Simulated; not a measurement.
# SnH₂+ (doublet): wB97M-V, B2PLYP over a scan of the distance Sn1–H2, def2-SVP

How well do these functionals follow the top wave-function level for SnH₂+ (doublet) over a scan of the distance Sn1–H2?

Computed with an electronic-structure code, Gaussian basis. Level: def2-SVP, all electrons in the functionals, frozen cores in the correlation of double hybrids and RPA.

Plan: wB97M-V, B2PLYP, at 1.312 Å; 1.502 Å; 1.655 Å; 1.831 Å; 2.032 Å; 2.298 Å; 2.667 Å; 3.041 Å; 3.725 Å; 4.530 Å; 5.694 Å.

25 further runs of the same task are left out: 6 for a known fault of the program, 19 that didn't finish.

**1. The system**

The geometry derives from a PBE0/def2-TZVP stationary point (not a proven minimum). One bond is set to the value named and the two fragments are kept rigid. No spin-orbit coupling is included. Elements past krypton take def2 core potentials.

3 atoms, charge 1, spin multiplicity 2.

Atoms are counted from 1 here; the program's logs count them from 0.

Bond lengths: Sn1–H2 1.655 Å, Sn1–H3 1.655 Å. Angles: H2–Sn1–H3 180.0°.

No dispersion term is added; wB97M-V holds VV10 nonlocal correlation.

The geometry shown and the zero of energy belong to the point 1.655 Å. The yardstick, FCI, and other wave-function levels (R restricted, U unrestricted, valence and pair active spaces) come from earlier runs.

**2. wB97M-V, 1.312 Å**

File in.yaml:

```yaml
crystal:
  periodic: [false, false, false]
  atoms:
    - {symbol: Sn, position_ang: [0.000000, 0.000000, -0.114467]}
    - {symbol: H, position_ang: [0.000000, 0.000000, -1.426467]}
    - {symbol: H, position_ang: [0.000000, 0.000000, 1.540933]}
basis:
  gaussian: {orbitals: def2-SVP}
total_charge: 1
magnetization: {spin_polarized: true, initial_magnetization: 1}
hamiltonian: {xc: {name: wB97M-V}}
output: {orbitals: {seedname: orbitals}}
```

Run with:

```console
$ dft run in.yaml --threads 1 --pin off --events-out ev --progress --plain --max-ram 2393MiB
```

Log (excerpt; [...] marks lines left out):

```text
Functional definition: wB97M-V
  name "wB97M-V"
  cite "Mardirossian & Head-Gordon, J. Chem. Phys. 144, 214110 (2016) doi:10.1063/1.4952647"
  cite "Becke, J. Chem. Phys. 107, 8554 (1997) doi:10.1063/1.475007"
  cite "Vydrov & Van Voorhis, J. Chem. Phys. 133, 244103 (2010) doi:10.1063/1.3521275"
  # Of w^i u^j: cxij and so on, Table III.
[...]
  gx(w, u) = 1 - cx + cx01*u + cx10*w
  gss(w, u) = css00 + css04*u^4 + css10*w + css20*w^2 + css43*w^4*u^3
  gos(w, u) = cos00 + cos10*w + (cos20 + cos21*u)*w^2 + (cos60 + cos61*u)*w^6
[...]
      + integral(e_c_pw_mod_opposite_spin*gos(b97_w_opposite, b97_u_opposite)) + vv10(b, c)
444 factors; integrals over basis functions are off by at most 5.2e-4 eV
127 factors; integrals over basis functions are off by at most 7.6e-6 eV
[...]
mean field -5849.93143418 eV, -214.9810149800 hartree, gradient 9.5e-6 eV, S^2 0.753634; 0 other end points of the search recorded, 0 dependent functions left out
reference -5849.93146898 eV, -214.9810162590 hartree; 12, 11 occupied and 24, 25 virtual orbitals, 444 factors
Total energy: -5849.93146898 eV, -214.9810162590 hartree
```

Wall time 2.7 s (1 thread of Intel Xeon Platinum 8488C, shared host).

From the report: ⟨S²⟩ of the determinant 0.754 (pure doublet: 0.75).

**3. wB97M-V, 1.502 Å**

File in.yaml:

```yaml
crystal:
  periodic: [false, false, false]
  atoms:
    - {symbol: Sn, position_ang: [0.000000, 0.000000, -0.051133]}
    - {symbol: H, position_ang: [0.000000, 0.000000, -1.553133]}
    - {symbol: H, position_ang: [0.000000, 0.000000, 1.604267]}
basis:
  gaussian: {orbitals: def2-SVP}
total_charge: 1
magnetization: {spin_polarized: true, initial_magnetization: 1}
hamiltonian: {xc: {name: wB97M-V}}
output: {orbitals: {seedname: orbitals}}
```

Same command.

Log (excerpt; [...] marks lines left out):

```text
Functional definition: wB97M-V
  name "wB97M-V"
  cite "Mardirossian & Head-Gordon, J. Chem. Phys. 144, 214110 (2016) doi:10.1063/1.4952647"
  cite "Becke, J. Chem. Phys. 107, 8554 (1997) doi:10.1063/1.475007"
  cite "Vydrov & Van Voorhis, J. Chem. Phys. 133, 244103 (2010) doi:10.1063/1.3521275"
  # Of w^i u^j: cxij and so on, Table III.
[...]
  gx(w, u) = 1 - cx + cx01*u + cx10*w
  gss(w, u) = css00 + css04*u^4 + css10*w + css20*w^2 + css43*w^4*u^3
  gos(w, u) = cos00 + cos10*w + (cos20 + cos21*u)*w^2 + (cos60 + cos61*u)*w^6
[...]
      + integral(e_c_pw_mod_opposite_spin*gos(b97_w_opposite, b97_u_opposite)) + vv10(b, c)
444 factors; integrals over basis functions are off by at most 5.7e-4 eV
127 factors; integrals over basis functions are off by at most 7.8e-6 eV
[...]
mean field -5851.28776873 eV, -215.0308593554 hartree, gradient 1.7e-5 eV, S^2 0.754030; 0 other end points of the search recorded, 0 dependent functions left out
reference -5851.28780345 eV, -215.0308606314 hartree; 12, 11 occupied and 24, 25 virtual orbitals, 444 factors
Total energy: -5851.28780345 eV, -215.0308606314 hartree
```

Run time: 3.6 s. Hardware: 1 thread of Intel Xeon Platinum 8488C, shared host.

From the report: ⟨S²⟩ of the determinant 0.754 (pure doublet: 0.75).

**4. wB97M-V, 1.655 Å**

File in.yaml:

```yaml
crystal:
  periodic: [false, false, false]
  atoms:
    - {symbol: Sn, position_ang: [0.000000, 0.000000, 0.000000]}
    - {symbol: H, position_ang: [0.000000, 0.000000, -1.655400]}
    - {symbol: H, position_ang: [0.000000, 0.000000, 1.655400]}
basis:
  gaussian: {orbitals: def2-SVP}
total_charge: 1
magnetization: {spin_polarized: true, initial_magnetization: 1}
hamiltonian: {xc: {name: wB97M-V}}
output: {forces: true, orbitals: {seedname: orbitals}}
```

Same command.

Log (excerpt; [...] marks lines left out):

```text
Functional definition: wB97M-V
  name "wB97M-V"
  cite "Mardirossian & Head-Gordon, J. Chem. Phys. 144, 214110 (2016) doi:10.1063/1.4952647"
  cite "Becke, J. Chem. Phys. 107, 8554 (1997) doi:10.1063/1.475007"
  cite "Vydrov & Van Voorhis, J. Chem. Phys. 133, 244103 (2010) doi:10.1063/1.3521275"
  # Of w^i u^j: cxij and so on, Table III.
[...]
  gx(w, u) = 1 - cx + cx01*u + cx10*w
  gss(w, u) = css00 + css04*u^4 + css10*w + css20*w^2 + css43*w^4*u^3
  gos(w, u) = cos00 + cos10*w + (cos20 + cos21*u)*w^2 + (cos60 + cos61*u)*w^6
[...]
      + integral(e_c_pw_mod_opposite_spin*gos(b97_w_opposite, b97_u_opposite)) + vv10(b, c)
444 factors; integrals over basis functions are off by at most 5.2e-4 eV
127 factors; integrals over basis functions are off by at most 4.9e-6 eV
[...]
mean field -5851.52532983 eV, -215.0395895650 hartree, gradient 5.4e-5 eV, S^2 0.754453; 1 other end points of the search recorded, 0 dependent functions left out
[...]
reference -5851.52536458 eV, -215.0395908420 hartree; 12, 11 occupied and 24, 25 virtual orbitals, 444 factors
Total energy: -5851.52536458 eV, -215.0395908420 hartree
Atom 0 at     0.000000     0.000000     0.000000 Å, force    -0.000000    -0.000000    -0.000000 eV/Å
Atom 1 at     0.000000     0.000000    -1.655400 Å, force    -0.000000     0.000000    -0.008400 eV/Å
Atom 2 at     0.000000     0.000000     1.655400 Å, force    -0.000000     0.000000     0.008400 eV/Å
Dipole moment:    -0.000000    -0.000000     0.000000 e Å
```

Wall time 3.2 s (1 thread of Intel Xeon Platinum 8488C, shared host).

From the report: ⟨S²⟩ of the determinant 0.754 (pure doublet: 0.75).

**5. wB97M-V, 1.831 Å**

File in.yaml:

```yaml
crystal:
  periodic: [false, false, false]
  atoms:
    - {symbol: Sn, position_ang: [0.000000, 0.000000, 0.058533]}
    - {symbol: H, position_ang: [0.000000, 0.000000, -1.772467]}
    - {symbol: H, position_ang: [0.000000, 0.000000, 1.713933]}
basis:
  gaussian: {orbitals: def2-SVP}
total_charge: 1
magnetization: {spin_polarized: true, initial_magnetization: 1}
hamiltonian: {xc: {name: wB97M-V}}
output: {forces: true, orbitals: {seedname: orbitals}}
```

Same command.

Log (excerpt; [...] marks lines left out):

```text
Functional definition: wB97M-V
  name "wB97M-V"
  cite "Mardirossian & Head-Gordon, J. Chem. Phys. 144, 214110 (2016) doi:10.1063/1.4952647"
  cite "Becke, J. Chem. Phys. 107, 8554 (1997) doi:10.1063/1.475007"
  cite "Vydrov & Van Voorhis, J. Chem. Phys. 133, 244103 (2010) doi:10.1063/1.3521275"
  # Of w^i u^j: cxij and so on, Table III.
[...]
  gx(w, u) = 1 - cx + cx01*u + cx10*w
  gss(w, u) = css00 + css04*u^4 + css10*w + css20*w^2 + css43*w^4*u^3
  gos(w, u) = cos00 + cos10*w + (cos20 + cos21*u)*w^2 + (cos60 + cos61*u)*w^6
[...]
      + integral(e_c_pw_mod_opposite_spin*gos(b97_w_opposite, b97_u_opposite)) + vv10(b, c)
444 factors; integrals over basis functions are off by at most 5.6e-4 eV
127 factors; integrals over basis functions are off by at most 5.6e-6 eV
[...]
mean field -5851.32901092 eV, -215.0323749780 hartree, gradient 7.5e-6 eV, S^2 0.755375; 4 other end points of the search recorded, 0 dependent functions left out
[...]
reference -5851.32904534 eV, -215.0323762431 hartree; 12, 11 occupied and 24, 25 virtual orbitals, 444 factors
Total energy: -5851.32904534 eV, -215.0323762431 hartree
Atom 0 at     0.000000     0.000000     0.058533 Å, force    -0.000000     0.000000    -2.117169 eV/Å
Atom 1 at     0.000000     0.000000    -1.772467 Å, force    -0.000000    -0.000000     1.991697 eV/Å
Atom 2 at     0.000000     0.000000     1.713933 Å, force    -0.000000     0.000000     0.125472 eV/Å
Dipole moment:     0.000000     0.000000    -0.037872 e Å
```

Wall time 7.5 s (1 thread of Intel Xeon Platinum 8488C, shared host).

From the report: ⟨S²⟩ of the determinant 0.755 (pure doublet: 0.75).

From 1.655 Å: +18.9 kJ/mol.

**6. wB97M-V, 2.032 Å**

File in.yaml:

```yaml
crystal:
  periodic: [false, false, false]
  atoms:
    - {symbol: Sn, position_ang: [0.000000, 0.000000, 0.125533]}
    - {symbol: H, position_ang: [0.000000, 0.000000, -1.906467]}
    - {symbol: H, position_ang: [0.000000, 0.000000, 1.780933]}
basis:
  gaussian: {orbitals: def2-SVP}
total_charge: 1
magnetization: {spin_polarized: true, initial_magnetization: 1}
hamiltonian: {xc: {name: wB97M-V}}
output: {forces: true, orbitals: {seedname: orbitals}}
```

The command is unchanged.

Log (excerpt; [...] marks lines left out):

```text
Functional definition: wB97M-V
  name "wB97M-V"
  cite "Mardirossian & Head-Gordon, J. Chem. Phys. 144, 214110 (2016) doi:10.1063/1.4952647"
  cite "Becke, J. Chem. Phys. 107, 8554 (1997) doi:10.1063/1.475007"
  cite "Vydrov & Van Voorhis, J. Chem. Phys. 133, 244103 (2010) doi:10.1063/1.3521275"
  # Of w^i u^j: cxij and so on, Table III.
[...]
  gx(w, u) = 1 - cx + cx01*u + cx10*w
  gss(w, u) = css00 + css04*u^4 + css10*w + css20*w^2 + css43*w^4*u^3
  gos(w, u) = cos00 + cos10*w + (cos20 + cos21*u)*w^2 + (cos60 + cos61*u)*w^6
[...]
      + integral(e_c_pw_mod_opposite_spin*gos(b97_w_opposite, b97_u_opposite)) + vv10(b, c)
444 factors; integrals over basis functions are off by at most 6.6e-4 eV
127 factors; integrals over basis functions are off by at most 6.8e-6 eV
[...]
mean field -5850.81937913 eV, -215.0136463550 hartree, gradient 1.2e-5 eV, S^2 0.759290; 4 other end points of the search recorded, 0 dependent functions left out
[...]
reference -5850.81941352 eV, -215.0136476190 hartree; 12, 11 occupied and 24, 25 virtual orbitals, 444 factors
Total energy: -5850.81941352 eV, -215.0136476190 hartree
Atom 0 at     0.000000     0.000000     0.125533 Å, force    -0.000000     0.000000    -3.160937 eV/Å
Atom 1 at     0.000000     0.000000    -1.906467 Å, force     0.000000    -0.000000     2.902070 eV/Å
Atom 2 at     0.000000     0.000000     1.780933 Å, force     0.000000    -0.000000     0.258866 eV/Å
Dipole moment:     0.000000    -0.000000    -0.099814 e Å
```

Run time: 11 s. Hardware: 1 thread of Intel Xeon Platinum 8488C, shared host.

From the report: ⟨S²⟩ of the determinant 0.759 (pure doublet: 0.75).

From 1.655 Å: +68.1 kJ/mol.

**7. wB97M-V, 2.298 Å**

File in.yaml:

```yaml
crystal:
  periodic: [false, false, false]
  atoms:
    - {symbol: Sn, position_ang: [0.000000, 0.000000, 0.214200]}
    - {symbol: H, position_ang: [0.000000, 0.000000, -2.083800]}
    - {symbol: H, position_ang: [0.000000, 0.000000, 1.869600]}
basis:
  gaussian: {orbitals: def2-SVP}
total_charge: 1
magnetization: {spin_polarized: true, initial_magnetization: 1}
hamiltonian: {xc: {name: wB97M-V}}
output: {forces: true, orbitals: {seedname: orbitals}}
```

Same command.

Log (excerpt; [...] marks lines left out):

```text
Functional definition: wB97M-V
  name "wB97M-V"
  cite "Mardirossian & Head-Gordon, J. Chem. Phys. 144, 214110 (2016) doi:10.1063/1.4952647"
  cite "Becke, J. Chem. Phys. 107, 8554 (1997) doi:10.1063/1.475007"
  cite "Vydrov & Van Voorhis, J. Chem. Phys. 133, 244103 (2010) doi:10.1063/1.3521275"
  # Of w^i u^j: cxij and so on, Table III.
[...]
  gx(w, u) = 1 - cx + cx01*u + cx10*w
  gss(w, u) = css00 + css04*u^4 + css10*w + css20*w^2 + css43*w^4*u^3
  gos(w, u) = cos00 + cos10*w + (cos20 + cos21*u)*w^2 + (cos60 + cos61*u)*w^6
[...]
      + integral(e_c_pw_mod_opposite_spin*gos(b97_w_opposite, b97_u_opposite)) + vv10(b, c)
444 factors; integrals over basis functions are off by at most 6.0e-4 eV
127 factors; integrals over basis functions are off by at most 8.9e-6 eV
[...]
mean field -5850.74120759 eV, -215.0107736041 hartree, gradient 1.3e-5 eV, S^2 0.759004; 1 other end points of the search recorded, 0 dependent functions left out
[...]
reference -5850.74124467 eV, -215.0107749667 hartree; 12, 11 occupied and 24, 25 virtual orbitals, 444 factors
Total energy: -5850.74124467 eV, -215.0107749667 hartree
Atom 0 at     0.000000     0.000000     0.214200 Å, force     0.000000    -0.000000    -1.645746 eV/Å
Atom 1 at     0.000000     0.000000    -2.083800 Å, force     0.000000    -0.000000    -0.314777 eV/Å
Atom 2 at     0.000000     0.000000     1.869600 Å, force     0.000000    -0.000000     1.960523 eV/Å
Dipole moment:     0.000000     0.000000     0.106822 e Å
```

Wall time 4.9 s (1 thread of Intel Xeon Platinum 8488C, shared host).

From the report: ⟨S²⟩ of the determinant 0.759 (pure doublet: 0.75).

From 1.655 Å: +75.7 kJ/mol.

**8. wB97M-V, 2.667 Å**

File in.yaml:

```yaml
crystal:
  periodic: [false, false, false]
  atoms:
    - {symbol: Sn, position_ang: [0.000000, 0.000000, 0.337200]}
    - {symbol: H, position_ang: [0.000000, 0.000000, -2.329800]}
    - {symbol: H, position_ang: [0.000000, 0.000000, 1.992600]}
basis:
  gaussian: {orbitals: def2-SVP}
total_charge: 1
magnetization: {spin_polarized: true, initial_magnetization: 1}
hamiltonian: {xc: {name: wB97M-V}}
output: {forces: true, orbitals: {seedname: orbitals}}
```

Same command.

Log (excerpt; [...] marks lines left out):

```text
Functional definition: wB97M-V
  name "wB97M-V"
  cite "Mardirossian & Head-Gordon, J. Chem. Phys. 144, 214110 (2016) doi:10.1063/1.4952647"
  cite "Becke, J. Chem. Phys. 107, 8554 (1997) doi:10.1063/1.475007"
  cite "Vydrov & Van Voorhis, J. Chem. Phys. 133, 244103 (2010) doi:10.1063/1.3521275"
  # Of w^i u^j: cxij and so on, Table III.
[...]
  gx(w, u) = 1 - cx + cx01*u + cx10*w
  gss(w, u) = css00 + css04*u^4 + css10*w + css20*w^2 + css43*w^4*u^3
  gos(w, u) = cos00 + cos10*w + (cos20 + cos21*u)*w^2 + (cos60 + cos61*u)*w^6
[...]
      + integral(e_c_pw_mod_opposite_spin*gos(b97_w_opposite, b97_u_opposite)) + vv10(b, c)
444 factors; integrals over basis functions are off by at most 5.3e-4 eV
127 factors; integrals over basis functions are off by at most 1.0e-5 eV
[...]
mean field -5850.84751846 eV, -215.0146804567 hartree, gradient 3.1e-5 eV, S^2 0.752999; 1 other end points of the search recorded, 0 dependent functions left out
[...]
reference -5850.84755606 eV, -215.0146818383 hartree; 12, 11 occupied and 24, 25 virtual orbitals, 444 factors
Total energy: -5850.84755606 eV, -215.0146818383 hartree
Atom 0 at     0.000000     0.000000     0.337200 Å, force    -0.000000     0.000000    -1.468322 eV/Å
Atom 1 at     0.000000     0.000000    -2.329800 Å, force     0.000000     0.000000    -0.250199 eV/Å
Atom 2 at     0.000000     0.000000     1.992600 Å, force     0.000000    -0.000000     1.718521 eV/Å
Dipole moment:     0.000000    -0.000000     0.071926 e Å
```

Wall time 3.4 s (1 thread of Intel Xeon Platinum 8488C, shared host).

From the report: ⟨S²⟩ of the determinant 0.753 (pure doublet: 0.75).

From 1.655 Å: +65.4 kJ/mol.

**9. wB97M-V, 3.041 Å**

File in.yaml:

```yaml
crystal:
  periodic: [false, false, false]
  atoms:
    - {symbol: Sn, position_ang: [0.000000, 0.000000, 0.461867]}
    - {symbol: H, position_ang: [0.000000, 0.000000, -2.579133]}
    - {symbol: H, position_ang: [0.000000, 0.000000, 2.117267]}
basis:
  gaussian: {orbitals: def2-SVP}
total_charge: 1
magnetization: {spin_polarized: true, initial_magnetization: 1}
hamiltonian: {xc: {name: wB97M-V}}
output: {orbitals: {seedname: orbitals}}
```

Launched as before.

Log (excerpt; [...] marks lines left out):

```text
Functional definition: wB97M-V
  name "wB97M-V"
  cite "Mardirossian & Head-Gordon, J. Chem. Phys. 144, 214110 (2016) doi:10.1063/1.4952647"
  cite "Becke, J. Chem. Phys. 107, 8554 (1997) doi:10.1063/1.475007"
  cite "Vydrov & Van Voorhis, J. Chem. Phys. 133, 244103 (2010) doi:10.1063/1.3521275"
  # Of w^i u^j: cxij and so on, Table III.
[...]
  gx(w, u) = 1 - cx + cx01*u + cx10*w
  gss(w, u) = css00 + css04*u^4 + css10*w + css20*w^2 + css43*w^4*u^3
  gos(w, u) = cos00 + cos10*w + (cos20 + cos21*u)*w^2 + (cos60 + cos61*u)*w^6
[...]
      + integral(e_c_pw_mod_opposite_spin*gos(b97_w_opposite, b97_u_opposite)) + vv10(b, c)
444 factors; integrals over basis functions are off by at most 5.3e-4 eV
127 factors; integrals over basis functions are off by at most 1.2e-5 eV
[...]
mean field -5850.92172026 eV, -215.0174073223 hartree, gradient 1.8e-5 eV, S^2 0.750722; 1 other end points of the search recorded, 0 dependent functions left out
reference -5850.92175848 eV, -215.0174087269 hartree; 12, 11 occupied and 24, 25 virtual orbitals, 444 factors
Total energy: -5850.92175848 eV, -215.0174087269 hartree
```

Run time: 7 s. Hardware: 1 thread of Intel Xeon Platinum 8488C, shared host.

From the report: ⟨S²⟩ of the determinant 0.751 (pure doublet: 0.75).

From 1.655 Å: +58.2 kJ/mol.

**10. wB97M-V, 3.725 Å**

File in.yaml:

```yaml
crystal:
  periodic: [false, false, false]
  atoms:
    - {symbol: Sn, position_ang: [0.000000, 0.000000, 0.689867]}
    - {symbol: H, position_ang: [0.000000, 0.000000, -3.035133]}
    - {symbol: H, position_ang: [0.000000, 0.000000, 2.345267]}
basis:
  gaussian: {orbitals: def2-SVP}
total_charge: 1
magnetization: {spin_polarized: true, initial_magnetization: 1}
hamiltonian: {xc: {name: wB97M-V}}
output: {orbitals: {seedname: orbitals}}
```

Same command.

Log (excerpt; [...] marks lines left out):

```text
Functional definition: wB97M-V
  name "wB97M-V"
  cite "Mardirossian & Head-Gordon, J. Chem. Phys. 144, 214110 (2016) doi:10.1063/1.4952647"
  cite "Becke, J. Chem. Phys. 107, 8554 (1997) doi:10.1063/1.475007"
  cite "Vydrov & Van Voorhis, J. Chem. Phys. 133, 244103 (2010) doi:10.1063/1.3521275"
  # Of w^i u^j: cxij and so on, Table III.
[...]
  gx(w, u) = 1 - cx + cx01*u + cx10*w
  gss(w, u) = css00 + css04*u^4 + css10*w + css20*w^2 + css43*w^4*u^3
  gos(w, u) = cos00 + cos10*w + (cos20 + cos21*u)*w^2 + (cos60 + cos61*u)*w^6
[...]
      + integral(e_c_pw_mod_opposite_spin*gos(b97_w_opposite, b97_u_opposite)) + vv10(b, c)
444 factors; integrals over basis functions are off by at most 5.3e-4 eV
127 factors; integrals over basis functions are off by at most 2.7e-5 eV
[...]
mean field -5850.97713087 eV, -215.0194436249 hartree, gradient 4.7e-5 eV, S^2 0.750034; 0 other end points of the search recorded, 0 dependent functions left out
reference -5850.97717045 eV, -215.0194450792 hartree; 12, 11 occupied and 24, 25 virtual orbitals, 444 factors
Total energy: -5850.97717045 eV, -215.0194450792 hartree
```

It took 7 s on 1 thread of Intel Xeon Platinum 8488C, shared host.

From the report: ⟨S²⟩ of the determinant 0.750 (pure doublet: 0.75).

From 1.655 Å: +52.9 kJ/mol.

**11. wB97M-V, 4.530 Å**

File in.yaml:

```yaml
crystal:
  periodic: [false, false, false]
  atoms:
    - {symbol: Sn, position_ang: [0.000000, 0.000000, 0.958200]}
    - {symbol: H, position_ang: [0.000000, 0.000000, -3.571800]}
    - {symbol: H, position_ang: [0.000000, 0.000000, 2.613600]}
basis:
  gaussian: {orbitals: def2-SVP}
total_charge: 1
magnetization: {spin_polarized: true, initial_magnetization: 1}
hamiltonian: {xc: {name: wB97M-V}}
output: {forces: true, orbitals: {seedname: orbitals}}
```

Launched as before.

Log (excerpt; [...] marks lines left out):

```text
Functional definition: wB97M-V
  name "wB97M-V"
  cite "Mardirossian & Head-Gordon, J. Chem. Phys. 144, 214110 (2016) doi:10.1063/1.4952647"
  cite "Becke, J. Chem. Phys. 107, 8554 (1997) doi:10.1063/1.475007"
  cite "Vydrov & Van Voorhis, J. Chem. Phys. 133, 244103 (2010) doi:10.1063/1.3521275"
  # Of w^i u^j: cxij and so on, Table III.
[...]
  gx(w, u) = 1 - cx + cx01*u + cx10*w
  gss(w, u) = css00 + css04*u^4 + css10*w + css20*w^2 + css43*w^4*u^3
  gos(w, u) = cos00 + cos10*w + (cos20 + cos21*u)*w^2 + (cos60 + cos61*u)*w^6
[...]
      + integral(e_c_pw_mod_opposite_spin*gos(b97_w_opposite, b97_u_opposite)) + vv10(b, c)
445 factors; integrals over basis functions are off by at most 5.3e-4 eV
127 factors; integrals over basis functions are off by at most 4.7e-5 eV
[...]
mean field -5850.98109081 eV, -215.0195891497 hartree, gradient 4.2e-5 eV, S^2 0.750001; 0 other end points of the search recorded, 0 dependent functions left out
[...]
reference -5850.98113281 eV, -215.0195906933 hartree; 12, 11 occupied and 24, 25 virtual orbitals, 445 factors
Total energy: -5850.98113281 eV, -215.0195906933 hartree
Atom 0 at     0.000000     0.000000     0.958200 Å, force     0.000000     0.000000    -1.586762 eV/Å
Atom 1 at     0.000000     0.000000    -3.571800 Å, force    -0.000000     0.000000     0.007507 eV/Å
Atom 2 at     0.000000     0.000000     2.613600 Å, force    -0.000000    -0.000000     1.579255 eV/Å
Dipole moment:    -0.000000    -0.000000     0.131013 e Å
```

Run time: 3.1 s. Hardware: 1 thread of Intel Xeon Platinum 8488C, shared host.

From the report: ⟨S²⟩ of the determinant 0.750 (pure doublet: 0.75).

From 1.655 Å: +52.5 kJ/mol.

(Part 1 of 2 ends here.)
